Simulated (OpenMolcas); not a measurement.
# W³⁺ among point charges: CASSCF and CASPT2 levels and susceptibility

How does a field of 5 point charges split the states of W³⁺, and what χT follows?

Program: OpenMolcas 26.06. Level of theory: state-averaged CASSCF and CASPT2, spin-orbit coupling by RASSI with atomic mean-field integrals. These are calculated values, not measurements, unless marked.

## Step 1: The system

```
Species                           : W³⁺ (tungsten, Z = 74, 71 electrons)
Basis                             : ANO-RCC-VDZP [7s6p4d2f1g], 68 functions
Scalar Hamiltonian                : DKH2, point nucleus
Inactive shells                   : 1s 2s 2p 3s 3p 3d 4s 4p 4d 4f 5s 5p
Active space                      : 3 electrons in 5 orbitals (5d)
Some configurations of this space : 5d³
Orbitals                          : optimised for each spin and parity, averaged over all roots
```

Outer shells as boxes (Hund's rule):

5d3
```
5d [↑ ][↑ ][↑ ][  ][  ]
```

The ion sits among 5 point charges of -1.5 e arranged as a square pyramid (C4v), 1.96 Å from the ion, with the axial distance 2.234 Å.

The work runs as a chain of OpenMolcas steps in one folder; each step below is one input file. Labels, J, g values, rates, χT and fits are worked out afterwards by a script from the matrices that RASSI stores.

## Step 2: Basis and integrals

The input, a.inp:

```
&GATEWAY
Coord
1

W 0.0 0.0 0.0
Basis=ANO-RCC-VDZP
Group=NoSym
NoMove
AngMom=0.0 0.0 0.0
AMFI
XField
5 Angstrom 0
1.960000 0.000000 0.000000 -1.500000
0.000000 1.960000 0.000000 -1.500000
-1.960000 0.000000 0.000000 -1.500000
0.000000 -1.960000 0.000000 -1.500000
0.000000 0.000000 2.234400 -1.500000
&SEWARD
```

The run is started by

```console
$ OMP_NUM_THREADS=1 MOLCAS_MEM=1689 MOLCAS_PROJECT=a pymolcas a.inp > a.log
```

What it wrote:

```text
Basis set label: W.ANO-RCC...7S6P4D2F1G.

      Electronic valence basis set:
      ------------------
      Associated Effective Charge  74.000000 au
      Associated Actual Charge     74.000000 au
      Nuclear Model: Point charge

      Shell  nPrim  nBasis  Cartesian Spherical Contaminant
         s      24       7        X
         p      21       6        X
         d      15       4                 X
         f      11       2                 X
         g       4       1                 X
                  Relativistic Douglas-Kroll-Hess integrals:
                    - DKH order of Hamiltonian: 2
                    - DKH order of Properties : 0
                  Atomic mean-field integrals
```

## Step 3: Reference wave functions, quartets, 10 roots

The input, a.inp:

```
&RASSCF
FileOrb=start.orb
Symmetry=1
Spin=4
nActEl=3 0 0
Inactive=34
Ras2=5
CIRoot=10 10 1
SDav=10
CIMx=300
Iter=120 100
PrWF=0.3
OrbListing=Nothing
MaxOrb=0
>>> COPY $Project.JobIph JOB001
```

start.orb holds the contracted functions of the basis, ordered by shell, or the orbitals of the step before.

What it wrote (excerpt; [...] marks lines left out):

```text
[...]
      Number of active orbitals                  5
[...]
      Spin quantum number                      1.5
[...]
      Active orbitals                            5
[...]
      Number of CSFs                            10
      Number of root(s) required                10
[...]
      Convergence after 15 iterations
[...]
      Natural orbitals and occupation numbers for root  1
      sym 1:   0.017191   0.982809   1.000000   0.982809   0.017191
      Natural orbitals and occupation numbers for root  2
      sym 1:   0.977651   0.977651   1.000000   0.022349   0.022349
      Natural orbitals and occupation numbers for root  3
      sym 1:   1.000000   0.022349   0.977651   0.977651   0.022349
::    RASSCF root number  1 Total energy: -16131.77218749
::    RASSCF root number  2 Total energy: -16131.74490557
::    RASSCF root number  3 Total energy: -16131.74490557
[...]
::    RASSCF root number  7 Total energy: -16131.62213830
::    RASSCF root number  8 Total energy: -16131.61934034
::    RASSCF root number  9 Total energy: -16131.54091680
::    RASSCF root number 10 Total energy: -16131.54091680
```

## Step 4: CASSCF: doublets, 40 roots

The input, a.inp:

```
&RASSCF
FileOrb=start.orb
Symmetry=1
Spin=2
nActEl=3 0 0
Inactive=34
Ras2=5
CIRoot=40 40 1
SDav=40
CIMx=300
Iter=120 100
PrWF=0.3
OrbListing=Nothing
MaxOrb=0
>>> COPY $Project.JobIph JOB002
```

The run is started by

```console
$ OMP_NUM_THREADS=1 MOLCAS_MEM=1689 MOLCAS_PROJECT=a pymolcas a.inp > a.log
```

What it wrote (excerpt; [...] marks lines left out):

```text
[...]
      Number of active orbitals                  5
[...]
      Spin quantum number                      0.5
[...]
      Active orbitals                            5
[...]
      Number of CSFs                            40
      Number of root(s) required                40
[...]
      Convergence after 10 iterations
[...]
      Natural orbitals and occupation numbers for root  1
      sym 1:   0.009482   0.744171   1.245989   0.744171   0.256187
      Natural orbitals and occupation numbers for root  2
      sym 1:   0.022509   0.983865   0.967693   0.983865   0.042068
      Natural orbitals and occupation numbers for root  3
      sym 1:   0.026169   0.976010   0.982819   0.976010   0.038992
::    RASSCF root number  1 Total energy: -16131.71101757
::    RASSCF root number  2 Total energy: -16131.71066724
::    RASSCF root number  3 Total energy: -16131.70781662
[...]
::    RASSCF root number 27 Total energy: -16131.55245976
::    RASSCF root number 28 Total energy: -16131.55245975
::    RASSCF root number 29 Total energy: -16131.54624478
::    RASSCF root number 30 Total energy: -16131.54073007
```

## Step 5: State interaction with spin-orbit coupling

The input, a.inp:

```
&RASSI
NrOfJobIphs=2 10 40
1 2 3 4 5 6 7 8 9 10
1 2 3 4 5 6 7 8 9 10 11 12 13 14 15 16 17 18 19 20 21 22 23 24 25 26 27
28 29 30 31 32 33 34 35 36 37 38 39 40
IphNames
JOB001
JOB002
EJob
SpinOrbit
DIPRint=1.0
SOCoupling=1000.0
Subsets=2
Property=9
'ANGMOM' 1 'ANGMOM' 2 'ANGMOM' 3 'MLTPL  1' 1 'MLTPL  1' 2 'MLTPL  1' 3
'AMFI' 1 'AMFI' 2 'AMFI' 3
SOProperty=3
'ANGMOM' 1 'ANGMOM' 2 'ANGMOM' 3
```

What it wrote:

```text
SPIN-FREE ENERGIES:
  (Shifted by EMIN (a.u.) =     -16131.7721874855)

 SF State       Relative EMIN(au)   Rel lowest level(eV)    D:o, cm**(-1)      L_eff

     1             0.0000000000        0.0000000000              0.0000         1.8
     2             0.0272819166        0.7423787695           5987.6886         2.6
     3             0.0272819166        0.7423787695           5987.6886         2.6
    11             0.0611699167        1.6645182303          13425.2449         2.6
    12             0.0615202454        1.6740511605          13502.1332         3.7
    13             0.0643708608        1.7516203560          14127.7709         3.1
    14             0.0649554774        1.7675285843          14256.0795         3.1
    15             0.0649554840        1.7675287639          14256.0809         3.1
    16             0.0748372855        2.0364262810          16424.8856         3.2
    17             0.0748372884        2.0364263600          16424.8863         3.2
     4             0.0803968031        2.1877084614          17645.0587         2.6
    18             0.0837098207        2.2778602623          18372.1820         3.9
    19             0.0882614124        2.4017153822          19371.1409         3.1
     5             0.0915564540        2.4913780319          20094.3190         2.5
     6             0.0915564540        2.4913780319          20094.3190         2.5
    20             0.0979557111        2.6655106910          21498.7936         3.5
    21             0.0979557131        2.6655107447          21498.7940         3.5
    22             0.1130956744        3.0774900792          24821.6315         2.7
    23             0.1130956808        3.0774902540          24821.6329         2.7
    24             0.1296113022        3.5269032049          28446.3928         3.2
    25             0.1362649836        3.7079591000          29906.7070         3.6
    26             0.1387987979        3.7769077006          30462.8150         2.9
    27             0.1466288317        3.9899737729          32181.3088         3.2
    28             0.1484713898        4.0401123336          32585.7035         3.4
    29             0.1484713942        4.0401124529          32585.7045         3.4
     7             0.1500491861        4.0830463595          32931.9898         2.6
     8             0.1528471494        4.1591828200          33546.0718         2.0
    30             0.1630371963        4.4364681208          35782.5286         3.5
    31             0.1630371991        4.4364681968          35782.5292         3.5
    32             0.1665699444        4.5325990951          36557.8772         3.9
    33             0.1748265127        4.7572717626          38369.9844         2.7
    34             0.1887728142        5.1367699604          41430.8438         2.3
    35             0.1941676588        5.2835711588          42614.8753         4.3
    36             0.2156785013        5.8689110031          47335.9596         2.9
    37             0.2197277269        5.9790960444          48224.6619         3.5
    38             0.2197277313        5.9790961642          48224.6628         3.5
    39             0.2259427015        6.1482141211          49588.6911         3.6
     9             0.2312706869        6.2931959896          50758.0488         1.5
    10             0.2312706869        6.2931959896          50758.0488         1.5
    40             0.2314574131        6.2982770666          50799.0304         3.4
Eigenvalues of complex Hamiltonian:
   -----------------------------------
  (Shifted by EMIN (a.u.) =     -16131.7721874855)

 SO State       Relative EMIN(au)   Rel lowest level(eV)    D:o, cm**(-1)     J-value

     1            -0.0060030735        0.0000000000              0.0000         1.8
     2            -0.0060030735        0.0000000000              0.0000         1.8
     3            -0.0059959174        0.0001947280              1.5706         1.9
     4            -0.0059959174        0.0001947280              1.5706         1.9
     5             0.0078198433        0.3761407289           3033.7796         1.4
     6             0.0078198433        0.3761407289           3033.7796         1.4
     7             0.0196589979        0.6983005380           5632.1737         2.1
     8             0.0196589979        0.6983005380           5632.1737         2.1
     9             0.0274037909        0.9090470895           7331.9592         2.3
    10             0.0274037909        0.9090470895           7331.9592         2.3
    11             0.0318848415        1.0309826879           8315.4362         2.1
    12             0.0318848415        1.0309826879           8315.4362         2.1
    13             0.0496689736        1.5149135771          12218.6020         2.3
    14             0.0496689736        1.5149135771          12218.6020         2.3
    15             0.0515456920        1.5659816850          12630.4941         3.3
    16             0.0515456920        1.5659816850          12630.4941         3.3
    17             0.0578302117        1.7369921778          14009.7867         2.2
    18             0.0578302117        1.7369921778          14009.7867         2.2
    19             0.0597158668        1.7883034670          14423.6402         2.1
    20             0.0597158668        1.7883034670          14423.6402         2.1
    21             0.0648407668        1.9277591025          15548.4257         2.3
    22             0.0648407668        1.9277591025          15548.4257         2.3
    23             0.0711840381        2.1003683062          16940.6129         2.9
    24             0.0711840381        2.1003683062          16940.6129         2.9
    25             0.0712267841        2.1015314854          16949.9945         3.8
    26             0.0712267841        2.1015314854          16949.9945         3.8
    27             0.0779219312        2.2837157176          18419.4095         3.0
    28             0.0779219312        2.2837157176          18419.4095         3.0
    29             0.0788805795        2.3098018690          18629.8085         2.6
    30             0.0788805795        2.3098018690          18629.8085         2.6
    31             0.0837047192        2.4410733962          19688.5847         2.6
    32             0.0837047192        2.4410733962          19688.5847         2.6
    33             0.0852355967        2.4827306950          20024.5735         2.8
    34             0.0852355967        2.4827306950          20024.5735         2.8
    35             0.0894678597        2.5978964397          20953.4479         2.6
    36             0.0894678597        2.5978964397          20953.4479         2.6
    37             0.0943688782        2.7312599464          22029.0971         2.9
    38             0.0943688782        2.7312599464          22029.0971         2.9
    39             0.0951757173        2.7532151576          22206.1778         2.1
    40             0.0951757173        2.7532151576          22206.1778         2.1
    41             0.0970424680        2.8040120313          22615.8822         2.0
Weights of the five most important spin-orbit-free states for each spin-orbit state.

 SO State  Total energy (au)           Spin-free states, spin, and weights
 -------------------------------------------------------------------------------------------------------
    1        -0.006003       1 1.5  0.8792    2 1.5  0.0264    3 1.5  0.0264   14 0.5  0.0136   15 0.5  0.0136
    2        -0.006003       1 1.5  0.8792    2 1.5  0.0264    3 1.5  0.0264   14 0.5  0.0136   15 0.5  0.0136
    3        -0.005996       1 1.5  0.8945    3 1.5  0.0296    2 1.5  0.0296    5 1.5  0.0096    6 1.5  0.0096
    4        -0.005996       1 1.5  0.8945    3 1.5  0.0296    2 1.5  0.0296    5 1.5  0.0096    6 1.5  0.0096
    5         0.007820       2 1.5  0.4222    3 1.5  0.4222   11 0.5  0.0587    1 1.5  0.0212   13 0.5  0.0201
    6         0.007820       2 1.5  0.4222    3 1.5  0.4222   11 0.5  0.0587    1 1.5  0.0212   13 0.5  0.0201
    7         0.019659       2 1.5  0.4376    3 1.5  0.4376    1 1.5  0.0357   13 0.5  0.0214   11 0.5  0.0140
    8         0.019659       2 1.5  0.4376    3 1.5  0.4376    1 1.5  0.0357   13 0.5  0.0214   11 0.5  0.0140
    9         0.027404       3 1.5  0.4482    2 1.5  0.4482    1 1.5  0.0297   12 0.5  0.0131    4 1.5  0.0122
   10         0.027404       3 1.5  0.4482    2 1.5  0.4482    1 1.5  0.0297   12 0.5  0.0131    4 1.5  0.0122
   11         0.031885       3 1.5  0.4329    2 1.5  0.4329    1 1.5  0.0363    5 1.5  0.0250    6 1.5  0.0250
   12         0.031885       3 1.5  0.4329    2 1.5  0.4329    1 1.5  0.0363    5 1.5  0.0250    6 1.5  0.0250
```

Time for these steps: 12 s (1 thread of Arm Neoverse V2, shared host).

Spin-free states:

```
  state  degeneracy  E (cm-1)  free-ion L (%)
quartet           1         0          P (56)
quartet           2      5988          F (90)
doublet           1     13425          F (51)
doublet           1     13502          G (70)
doublet           1     14128          F (47)
doublet           2     14256          G (47)
doublet           2     16425          D (44)
quartet           1     17645         F (100)
doublet           1     18372          F (50)
doublet           1     19371          G (64)
quartet           2     20094          F (84)
doublet           2     21499          H (28)
doublet           2     24822          G (28)
doublet           1     28446          G (65)
doublet           1     29907          F (73)
doublet           1     30463          P (46)
doublet           1     32181          D (47)
doublet           2     32586          D (32)
quartet           1     32932         F (100)
quartet           1     33546          F (56)
doublet           2     35783          H (37)
doublet           1     36558          H (65)
doublet           1     38370          P (43)
doublet           1     41431          D (65)
```

With spin-orbit coupling:

```json
{"E (cm-1)": "0.0", "Degeneracy": "2", "2S+1": "4", "g": "0.07 0.07 5.58"}
{"E (cm-1)": "1.6", "Degeneracy": "2", "2S+1": "4", "g": "1.90 2.98 2.99"}
{"E (cm-1)": "3034", "Degeneracy": "2", "2S+1": "4", "g": "0.86 0.86 1.03"}
{"E (cm-1)": "5632", "Degeneracy": "2", "2S+1": "4", "g": "1.09 1.09 1.76"}
{"E (cm-1)": "7332", "Degeneracy": "2", "2S+1": "4", "g": "0.20 0.20 3.87"}
{"E (cm-1)": "8315", "Degeneracy": "2", "2S+1": "4", "g": "0.73 0.73 6.75"}
{"E (cm-1)": "12219", "Degeneracy": "2", "2S+1": "2", "g": "0.15 1.41 1.41"}
{"E (cm-1)": "12630", "Degeneracy": "2", "2S+1": "2", "g": "0.79 2.20 2.20"}
{"E (cm-1)": "14010", "Degeneracy": "2", "2S+1": "2", "g": "0.26 2.20 2.20"}
{"E (cm-1)": "14424", "Degeneracy": "2", "2S+1": "2", "g": "0.27 0.27 3.60"}
{"E (cm-1)": "15548", "Degeneracy": "2", "2S+1": "2", "g": "0.15 0.15 3.31"}
{"E (cm-1)": "16941", "Degeneracy": "2", "2S+1": "2", "g": "0.33 0.33 1.07"}
{"E (cm-1)": "16950", "Degeneracy": "2", "2S+1": "2", "g": "0.61 3.40 3.40"}
{"E (cm-1)": "18419", "Degeneracy": "2", "2S+1": "4", "g": "0.24 2.06 2.06"}
{"E (cm-1)": "18630", "Degeneracy": "2", "2S+1": "4", "g": "0.49 0.49 3.15"}
{"E (cm-1)": "19689", "Degeneracy": "2", "2S+1": "2", "g": "0.21 0.21 1.92"}
{"E (cm-1)": "20025", "Degeneracy": "2", "2S+1": "2", "g": "1.22 3.33 3.33"}
{"E (cm-1)": "20953", "Degeneracy": "2", "2S+1": "4", "g": "0.47 0.47 1.99"}
{"E (cm-1)": "22029", "Degeneracy": "2", "2S+1": "4", "g": "2.02 2.24 2.24"}
{"E (cm-1)": "22206", "Degeneracy": "2", "2S+1": "4", "g": "1.32 1.32 1.86"}
{"E (cm-1)": "22616", "Degeneracy": "2", "2S+1": "4", "g": "1.38 1.38 5.68"}
{"E (cm-1)": "23499", "Degeneracy": "2", "2S+1": "2", "g": "0.17 0.17 0.97"}
{"E (cm-1)": "23780", "Degeneracy": "2", "2S+1": "2", "g": "1.05 1.05 2.07"}
{"E (cm-1)": "25893", "Degeneracy": "2", "2S+1": "2", "g": "0.38 0.38 1.51"}
```

The table of states holds 24 of 37 computed; the rest, higher up, is left out. Principal g values are given for doublets only; a zero marks a field direction without first-order Zeeman splitting.

Powder χT (cm³ K/mol): 1.25 at 2 K, 1.24 at 5 K, 1.23 at 10 K, 1.22 at 20 K, 1.22 at 50 K, 1.22 at 100 K, 1.23 at 150 K, 1.23 at 200 K, 1.24 at 250 K, 1.24 at 300 K.

Orbitals of the lowest block (energies include the constant potential of the surroundings):

```
shell     space  energy (hartree)  mean occupation  ⟨r²⟩ (bohr²)
   1s  inactive        -2562.7994            2.000      0.000431
   2s  inactive         -447.1469            2.000       0.00704
   2p  inactive         -392.4862            6.000       0.00582
   3s  inactive         -104.6530            2.000        0.0460
   3p  inactive          -88.0642            6.000        0.0466
   3d  inactive          -68.1897           10.000        0.0390
   4s  inactive          -22.1448            2.000         0.229
   4p  inactive          -16.5745            6.000         0.259
   4d  inactive           -9.2241           10.000         0.304
   4f  inactive           -1.0425           14.000         0.453
   5s  inactive           -2.6299            2.000          1.31
   5p  inactive           -1.1139            6.000          1.71
   5d      RAS2                              3.000          5.04
```

(Continued in part 2 of 2.)
